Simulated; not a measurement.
**Cr⁺ in [Ar] 3d5: an all-electron calculation**

Wanted: eigenvalues, radial structure and energy terms of the chromium ion Cr+.

Program: a radial shooting solver on a logarithmic mesh, Libxc functionals. Level of theory: non-relativistic Kohn-Sham, r2SCAN, spin-polarised, spherical densities, point nucleus; open shells are filled with parallel spins first. These are calculated values, not measurements, unless marked.

## 1. What is computed

| Quantity | Value |
| --- | --- |
| element | chromium (Z = 24) |
| charge | +1 |
| electrons | 23 |
| configuration | [Ar] 3d5 |

The outer shells:

Cr⁺
```
[Ar] core
3d [↑ ][↑ ][↑ ][↑ ][↑ ]
```

## 2. The calculation

Settings of this run:

```text
Z 24
configuration [Ar] 3d5 4s0 4p0 4d0 4f0
relativity non-relativistic
functional r2scan,r2scan
spin polarised
nucleus point
```

On the command line:

```console
$ python run_ks.py task.json out
```

All runs below come from this command, one after another.

What does the calculation give?

The runs gave:

```
                        quantity                   value
                    total energy     -1044.17652 hartree
exchange-correlation share of it                  4.66 %
                            −T/E                  0.9992
          highest occupied level       3d up, -11.070 eV
    most extended occupied level  3d up, <r> = 1.36 bohr
 radius at density 0.001 e/bohr³               3.50 bohr
    maxima of the radial density                       3
         ionisation energy, NIST        16.486 (exp.) eV
```

The radial density shows 3 maxima for 3 occupied principal shells. −T/E = 0.9992, near the virial value of 1. The top level binds by 11.070 eV, 67 % of the NIST ionisation energy of 16.486 eV; the potential of a semilocal functional falls off too fast, so its top eigenvalue is too shallow. Open shells are spherical and high-spin; term and fine-structure splittings are not resolved.

**Sources of the measured values.**

From NIST: ionisation energy of Cr⁺ 16.4863 eV.

Time and hardware: the run behind this took 0.19 s of wall time on one thread (processor not recorded).
